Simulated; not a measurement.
Working through a small convex hull of the Mo-C system

Computed with an electronic-structure code through its Python package.

The cells in order, each with its output:

In [1]:
```python
from collections import Counter

import dft as az
from pymatgen.analysis.phase_diagram import PDEntry, PhaseDiagram
from pymatgen.core import Composition

PHASES = {
    "Mo3C2 P-3m1": (
        [(3.044109, 0.0, 0.0), (-1.522055, 2.636276, 0.0), (0.0, 0.0, 7.35794)],
        [
            ("Mo", (1 / 3, 2 / 3, 0.161457)),
            ("Mo", (2 / 3, 1 / 3, 0.838543)),
            ("Mo", (0.0, 0.0, 0.5)),
            ("C", (1 / 3, 2 / 3, 0.680835)),
            ("C", (2 / 3, 1 / 3, 0.319165)),
        ],
    ),
    "Mo2C P-3m1": (
        [(3.05605, 0.0, 0.0), (-1.528025, 2.646617, 0.0), (0.0, 0.0, 4.638957)],
        [
            ("Mo", (1 / 3, 2 / 3, 0.249768)),
            ("Mo", (2 / 3, 1 / 3, 0.750232)),
            ("C", (0.0, 0.0, 0.5)),
        ],
    ),
    "Mo": (
        [(-1.573415, 1.573415, 1.573415), (1.573415, -1.573415, 1.573415), (1.573415, 1.573415, -1.573415)],
        [
            ("Mo", (0.0, 0.0, 0.0)),
        ],
    ),
    "C": (
        [(1.228029, 0.709003, 3.347011), (-1.228029, 0.709003, 3.347011), (0.0, -1.418005, 3.347011)],
        [
            ("C", (0.836, 0.836, 0.836)),
            ("C", (0.164, 0.164, 0.164)),
        ],
    ),
}
```

In [2]:
```python
def build(vectors, sites):
    crystal = az.Crystal(lattice=az.Lattice.of(vectors))
    for symbol, position in sites:
        crystal = crystal.atom(symbol, position)
    return crystal
```

In [3]:
```python
def solve(name, crystal):
    calc = (
        crystal.calculation()
        .functional(az.Functional.PBESOL)
        .basis(520)
        .kpoints(spacing=0.33)
        .occupations("gaussian", width=0.1)
    )
    calc = calc.relax(force_tolerance=0.03, max_steps=40, cell=True)
    return calc.run(threads=1, backend="cpu")
```

In [4]:
```python
def counts(outcome):
    return Counter(site.symbol for site in outcome.lattice.sites)
```

In [5]:
```python
phases = {name: build(*cell) for name, cell in PHASES.items()}

done = {name: solve(name, crystal) for name, crystal in phases.items()}
```

In [6]:
```python
entries = [PDEntry(Composition(dict(counts(o))), o.report["energy_sigma0_ev"], name=name) for name, o in done.items()]
diagram = PhaseDiagram(entries)
rows = [(e.name, e.composition.get_atomic_fraction("C"), diagram.get_form_energy_per_atom(e), diagram.get_e_above_hull(e)) for e in entries]
rows.sort(key=lambda row: row[1])
print("| phase | x(C) | E_form (eV/atom) | above hull (eV/atom) |")
print("| --- | --- | --- | --- |")
for row in rows:
    print(f"| {row[0]} | {row[1]:.3f} | {row[2]:.4f} | {row[3]:.4f} |")
print("on the hull of these phases:", ", ".join(row[0] for row in rows if row[3] < 1e-6))
```
```text
| phase | x(C) | E_form (eV/atom) | above hull (eV/atom) |
| --- | --- | --- | --- |
| Mo | 0.000 | 0.0000 | 0.0000 |
| Mo2C P-3m1 | 0.333 | -0.1110 | 0.0000 |
| Mo3C2 P-3m1 | 0.400 | -0.0591 | 0.0407 |
| C | 1.000 | 0.0000 | 0.0000 |
on the hull of these phases: Mo, Mo2C P-3m1, C
```

Caveats:
- Spin is left out of this run.
- The cells come from databases of deposited and of computed structures, and not all need be stable phases.
- Differences under about 40 meV an atom lie within the error of mesh and functional, so such verdicts may flip; only the cells listed enter the hull.
- Run time: 27 s on 1 thread of Intel(R) Xeon(R) Platinum 8488C (Sapphire Rapids), with other jobs on the host, peak memory 0.55 GiB.

(Lines on the test bed's own set-up are left out of the output.)
